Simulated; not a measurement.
# CH₃LiTe (SMILES [Li][Te]C): single points off equilibrium

A test off equilibrium: a structure displaced at random from a GFN2-xTB minimum is computed at several levels, and each is set against CCSD(T).

Program: an electronic-structure code, Gaussian basis. Level of theory: single points in def2-TZVPP. These are calculated values, not measurements.

Cores are frozen in the correlated methods. Filled d shells of the heavier atoms are correlated. Core potentials replace the inner electrons past krypton, and spin-orbit coupling is left out. The outer core shell of Li, Na, Mg and K is correlated.

## Step 1: Where the work starts

SMILES `[Li][Te]C`, 6 atoms, charge 0, spin multiplicity 1.

Atoms are counted from 1 here; the program's logs count them from 0.

Bond lengths: Li1–Te2 2.426 Å, Te2–C3 2.186 Å, C3–H4 1.081 Å, C3–H5 1.146 Å, C3–H6 1.087 Å. Angles: Li1–Te2–C3 75.8°, Te2–C3–H4 111.6°, Te2–C3–H5 106.0°, Te2–C3–H6 104.6°, H4–C3–H5 107.1°, H4–C3–H6 119.1°, H5–C3–H6 107.6°.

Coordinates:

```xyz
6

Li   -0.59820   -2.16110   -0.00740
Te    1.32530   -0.90670    0.77600
C     0.03470    0.60520   -0.13290
H     0.43960    1.60060   -0.01100
H    -0.95180    0.57010    0.44880
H    -0.16120    0.23240   -1.13520
```

## Step 2: CCSD(T)/def2-TZVPP

Input file run/in.yaml:

```yaml
crystal:
  periodic: [false, false, false]
  atoms:
    - {symbol: Li, position_ang: [-0.598200, -2.161100, -0.007400]}
    - {symbol: Te, position_ang: [1.325300, -0.906700, 0.776000]}
    - {symbol: C, position_ang: [0.034700, 0.605200, -0.132900]}
    - {symbol: H, position_ang: [0.439600, 1.600600, -0.011000]}
    - {symbol: H, position_ang: [-0.951800, 0.570100, 0.448800]}
    - {symbol: H, position_ang: [-0.161200, 0.232400, -1.135200]}
basis:
  gaussian: {orbitals: def2-TZVPP}
correlation: {method: ccsd_t}
output: {forces: true}
```

The command line of these runs was not kept.

Standard output (excerpt; [...] marks lines left out):

```text
Functional definition: HF
  name "HF"
  cite "Fock, Z. Phys. 61, 126 (1930) doi:10.1007/BF01340294"
  parent pbe
[...]
1039 factors; integrals over basis functions are off by at most 1.1e-3 eV
[...]
mean field -8547.13881401 eV, -314.1015579561 hartree, gradient 2.8e-6 eV, S^2 0.000000; 0 other end points of the search recorded, 0 dependent functions left out
5 core orbitals not correlated: weight in the atoms' cores, before any rotation towards them, 1.000 or more for the frozen orbitals, at most 0.000 for the correlated occupied ones
reference -8547.13881401 eV, -314.1015579561 hartree; 13, 13 occupied and 124, 124 virtual orbitals, 1039 factors
second order -18.74055692 eV of doubles, -0.00000000 eV of singles
cycle   1  -18.11784728 eV  change    6.2e-1 eV  update   8.5e-2
[...]
cycle  12  -18.60658660 eV  change   -3.6e-6 eV  update   1.6e-6
perturbative correction -0.52645702 eV, -0.0193469386 hartree
[...]
Total energy: -8566.27185763 eV, -314.8046843401 hartree
Atom 0 at    -0.598200    -2.161100    -0.007400 Å, force    -0.225566    -0.303960    -0.042297 eV/Å
Atom 1 at     1.325300    -0.906700     0.776000 Å, force     0.522809     0.071027     0.267392 eV/Å
Atom 2 at     0.034700     0.605200    -0.132900 Å, force    -1.860153    -0.890109     1.322104 eV/Å
Atom 3 at     0.439600     1.600600    -0.011000 Å, force     0.164815     0.052439    -0.478024 eV/Å
Atom 4 at    -0.951800     0.570100     0.448800 Å, force     1.236362     0.255037    -0.804813 eV/Å
Atom 5 at    -0.161200     0.232400    -1.135200 Å, force     0.161733     0.815565    -0.264362 eV/Å
Dipole moment:    -1.226674    -0.615942    -0.522384 e Å
```

Wall time 71 s (4 threads, shared host); peak memory 1.8 GiB.

## Step 3: PBE0-D4/def2-TZVPP

run/in.yaml: that of step 2 with these lines changed.

```diff
@@ -11,3 +11,3 @@
   gaussian: {orbitals: def2-TZVPP}
-correlation: {method: ccsd_t}
-output: {forces: true}
+hamiltonian: {xc: pbe0, dispersion: d4}
+output: {forces: true, orbitals: {seedname: orbitals}}
```

The log in run was not kept; the run's report gives a total energy of -8583.437966 eV.

Run time: 1.3 s. Hardware: 4 threads, shared host; peak memory 0.26 GiB.

## Step 4: wB97M-V/def2-TZVPP

run/in.yaml: that of step 3 with these lines changed.

```diff
@@ -11,3 +11,3 @@
   gaussian: {orbitals: def2-TZVPP}
-hamiltonian: {xc: pbe0, dispersion: d4}
-output: {forces: true, orbitals: {seedname: orbitals}}
+hamiltonian: {xc: {name: wB97M-V}}
+output: {forces: true}
```

Standard output (excerpt; [...] marks lines left out):

```text
Functional definition: wB97M-V
  name "wB97M-V"
  cite "Mardirossian & Head-Gordon, J. Chem. Phys. 144, 214110 (2016) doi:10.1063/1.4952647"
  cite "Becke, J. Chem. Phys. 107, 8554 (1997) doi:10.1063/1.475007"
  cite "Vydrov & Van Voorhis, J. Chem. Phys. 133, 244103 (2010) doi:10.1063/1.3521275"
  # Of w^i u^j: cxij and so on, Table III.
[...]
  gx(w, u) = 1 - cx + cx01*u + cx10*w
  gss(w, u) = css00 + css04*u^4 + css10*w + css20*w^2 + css43*w^4*u^3
  gos(w, u) = cos00 + cos10*w + (cos20 + cos21*u)*w^2 + (cos60 + cos61*u)*w^6
[...]
      + integral(e_c_pw_mod_opposite_spin*gos(b97_w_opposite, b97_u_opposite)) + vv10(b, c)
913 factors; their error is unknown
246 factors; integrals over basis functions are off by at most 2.8e-5 eV
[...]
mean field -8583.22084920 eV, -315.4275482920 hartree, gradient 3.8e-5 eV, S^2 0.000000; 0 other end points of the search recorded, 0 dependent functions left out
[...]
reference -8583.22090068 eV, -315.4275501839 hartree; 18, 18 occupied and 124, 124 virtual orbitals, 913 factors
Total energy: -8583.22090068 eV, -315.4275501839 hartree
Atom 0 at    -0.598200    -2.161100    -0.007400 Å, force    -0.136755    -0.236728    -0.007812 eV/Å
Atom 1 at     1.325300    -0.906700     0.776000 Å, force     0.358523     0.107498     0.178224 eV/Å
Atom 2 at     0.034700     0.605200    -0.132900 Å, force    -1.800857    -0.984983     1.361065 eV/Å
Atom 3 at     0.439600     1.600600    -0.011000 Å, force     0.124549    -0.001392    -0.480706 eV/Å
Atom 4 at    -0.951800     0.570100     0.448800 Å, force     1.294560     0.271066    -0.847979 eV/Å
Atom 5 at    -0.161200     0.232400    -1.135200 Å, force     0.159981     0.844540    -0.202791 eV/Å
Dipole moment:    -1.208605    -0.612236    -0.513260 e Å
```

Run time: 4.3 s. Hardware: 4 threads, shared host; peak memory 0.36 GiB.

## Step 5: r2SCAN-D4/def2-TZVPP

run/in.yaml: that of step 4 with these lines changed.

```diff
@@ -11,3 +11,3 @@
   gaussian: {orbitals: def2-TZVPP}
-hamiltonian: {xc: {name: wB97M-V}}
+hamiltonian: {xc: r2scan, dispersion: d4}
 output: {forces: true}
```

Standard output (excerpt; [...] marks lines left out):

```text
Functional definition: r2SCAN
  name "r2SCAN"
  cite "Furness, Kaplan, Ning, Perdew & Sun, J. Phys. Chem. Lett. 11, 8208 (2020) doi:10.1021/acs.jpclett.0c02405"
  cite "Furness, Kaplan, Ning, Perdew & Sun, J. Phys. Chem. Lett. 11, 9248 (2020) doi:10.1021/acs.jpclett.0c03077"
  parent r2scan
[...]
888 factors; their error is unknown
[...]
mean field -8586.95100963 eV, -315.5646291594 hartree, gradient 2.3e-5 eV, S^2 0.000000; 0 other end points of the search recorded, 0 dependent functions left out
[...]
reference -8586.95102290 eV, -315.5646296471 hartree; 18, 18 occupied and 124, 124 virtual orbitals, 888 factors
Total energy: -8586.97358142 eV, -315.5654586574 hartree
Atom 0 at    -0.598200    -2.161100    -0.007400 Å, force    -0.193595    -0.264080    -0.032885 eV/Å
Atom 1 at     1.325300    -0.906700     0.776000 Å, force     0.565823    -0.012179     0.301009 eV/Å
Atom 2 at     0.034700     0.605200    -0.132900 Å, force    -1.959871    -0.861146     1.239755 eV/Å
Atom 3 at     0.439600     1.600600    -0.011000 Å, force     0.173815     0.050922    -0.458113 eV/Å
Atom 4 at    -0.951800     0.570100     0.448800 Å, force     1.244758     0.269195    -0.804869 eV/Å
Atom 5 at    -0.161200     0.232400    -1.135200 Å, force     0.169071     0.817288    -0.244897 eV/Å
Dipole moment:    -1.227266    -0.574170    -0.527816 e Å
```

Wall time 1.8 s (4 threads, shared host); peak memory 0.17 GiB.

## Step 6: PBE-D4/def2-TZVPP

run/in.yaml: that of step 5 with these lines changed.

```diff
@@ -11,3 +11,3 @@
   gaussian: {orbitals: def2-TZVPP}
-hamiltonian: {xc: r2scan, dispersion: d4}
+hamiltonian: {xc: pbe, dispersion: d4}
 output: {forces: true}
```

The log in run was not kept; the run's report gives a total energy of -8582.609258 eV.

It took 1.1 s on 4 threads, shared host; peak memory 0.15 GiB.

## Step 7: BLYP-D4/def2-TZVPP

run/in.yaml: that of step 6 with these lines changed.

```diff
@@ -11,3 +11,3 @@
   gaussian: {orbitals: def2-TZVPP}
-hamiltonian: {xc: pbe, dispersion: d4}
+hamiltonian: {xc: {name: BLYP}, dispersion: d4}
 output: {forces: true}
```

The log in run was not kept; the run's report gives a total energy of -8583.008188 eV.

Run time: 1.2 s. Hardware: 4 threads, shared host; peak memory 0.15 GiB.

## Step 8: B97M-V/def2-TZVPP

run/in.yaml: that of step 7 with these lines changed.

```diff
@@ -11,3 +11,3 @@
   gaussian: {orbitals: def2-TZVPP}
-hamiltonian: {xc: {name: BLYP}, dispersion: d4}
+hamiltonian: {xc: {name: B97M-V}}
 output: {forces: true}
```

The log in run was not kept; the run's report gives a total energy of -8585.246877 eV.

It took 3.9 s on 4 threads, shared host; peak memory 0.22 GiB.

## Step 9: The levels compared

```tsv
method	RMS force component (eV/Å)	RMS error against CCSD(T) (eV/Å)	angle to CCSD(T) forces (°)	dipole (D)
CCSD(T)	0.736	reference	reference	7.05
PBE0-D4	0.737	0.049	3.8	6.87
wB97M-V	0.738	0.066	5.1	6.96
r2SCAN-D4	0.742	0.042	3.2	6.98
PBE-D4	0.708	0.113	8.7	6.59
BLYP-D4	0.732	0.175	13.7	6.52
B97M-V	0.754	0.077	5.8	6.78
```

Energy less the free neutral atoms in their ground states at the same level (atoms from separate runs):

Differences are taken before rounding.

```tsv
method	rung	energy less atoms (kcal/mol)	from CCSD(T) (kcal/mol)
PBE-D4	GGA	-423.7	-15.8
BLYP-D4	GGA	-416.7	-8.8
r2SCAN-D4	meta-GGA	-417.2	-9.3
B97M-V	meta-GGA	-416.8	-8.9
PBE0-D4	hybrid	-417.5	-9.6
wB97M-V	range-separated hybrid	-418.9	-10.9
Hartree-Fock	wavefunction	-295.8	+112.1
MP2	wavefunction	-409.7	-1.8
CCSD	wavefunction	-401.1	+6.8
CCSD(T)	wavefunction	-407.9	0
```

Cost and force error (times from a shared host):

```tsv
method	time	RMS force error (eV/Å)
CCSD(T)	71 s	0
PBE0-D4	1.3 s	0.049
wB97M-V	4.3 s	0.066
r2SCAN-D4	1.8 s	0.042
PBE-D4	1.1 s	0.113
BLYP-D4	1.2 s	0.175
B97M-V	3.9 s	0.077
```

## Step 10: Outcome

| quantity | value |
| --- | --- |
| energy less free atoms, CCSD(T)/def2-TZVPP | -407.9 kcal/mol |
| RMS force component | 0.708 to 0.754 eV/Å over the methods |
| RMS force error | PBE0-D4 0.049, wB97M-V 0.066, r2SCAN-D4 0.042, PBE-D4 0.113, BLYP-D4 0.175, B97M-V 0.077 eV/Å |
| HOMO and LUMO, PBE0-D4 | -4.86 and -1.47 eV |
| T1 diagnostic | 0.009 |

In words: Against CCSD(T) the functionals' energies less atoms differ by -15.8 to -8.8 kcal/mol, PBE-D4 by -15.8 kcal/mol. The reference is not at the basis limit: in triple zeta CCSD(T) underbinds, which counts against methods that bind more; the gaps are no ranking. On forces the order runs from r2SCAN-D4 to BLYP-D4. Frozen-core CCSD(T) forces in triple zeta carry basis errors of their own, and this is one geometry, so small gaps rank nothing.
